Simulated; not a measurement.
Set up this calculation, as the native input.

```yaml
Task: phonons
Functional: PBEsol
Potentials_or_basis: built-in PAW
Cutoff: "420 eV (not typed: the program's choice for these potentials)"
k_mesh: 6 × 6 × 6
Occupations: fermi-dirac, width 0.025 eV
Spin: no spin polarisation
q_mesh: 2 × 2 × 2
Path: "[[\"G\", \"X\", \"M\", \"G\", \"R\", \"X\"], [\"M\", \"R\"]]"
Points_for_each_segment_of_the_path: 8
```

ScZn:

```
Zn Sc
1.0
     3.10986    0.00000    0.00000
     0.00000    3.10986    0.00000
     0.00000    0.00000    3.10986
Zn Sc
1 1
Direct
  0.50000 0.50000 0.50000
  0.00000 0.00000 0.00000
```

The cell isn't the ideal one: volume scaled by 0.8.

One way to write it, as run:

input.yaml

```yaml
crystal:
  lattice:
    - [3.10986452, 0.0, 0.0]
    - [0.0, 3.10986452, 0.0]
    - [0.0, 0.0, 3.10986452]
  atoms:
    - { symbol: Zn, position: [0.5, 0.5, 0.5] }
    - { symbol: Sc, position: [0.0, 0.0, 0.0] }
hamiltonian:
  xc: pbesol
  pseudopotentials: { kind: paw }
kpoints:
  mp_grid: { grid: [6, 6, 6] }
scf:
  occupations: { method: fermi_dirac, width: 0.025 }
phonons:
  method: dfpt
  qmesh: [2, 2, 2]
  temperatures: { t_max: 1000, t_step: 100 }
  qpath:
    path:
      - [[0.0, 0.0, 0.0], [0.0, 0.5, 0.0], [0.5, 0.5, 0.0], [0.0, 0.0, 0.0], [0.5, 0.5, 0.5], [0.0, 0.5, 0.0]]
      - [[0.5, 0.5, 0.0], [0.5, 0.5, 0.5]]
    npoints: 8
```

Potentials or basis: built-in PAW.

Command:

```bash
$ dft run input.yaml --threads 2 --pin off --max-ram 5120MiB --backend cpu --events-out ev --progress --plain --runs-dir out
```

It gave:

* Band gap on the k mesh: none (metal or under the smearing width)

Caveat: the q mesh is small, so phonon branches between its points and thermal values are rough.

Run time: 16 s on 2 threads of Arm Neoverse V2 (shared host), peak memory 0.46 GiB.
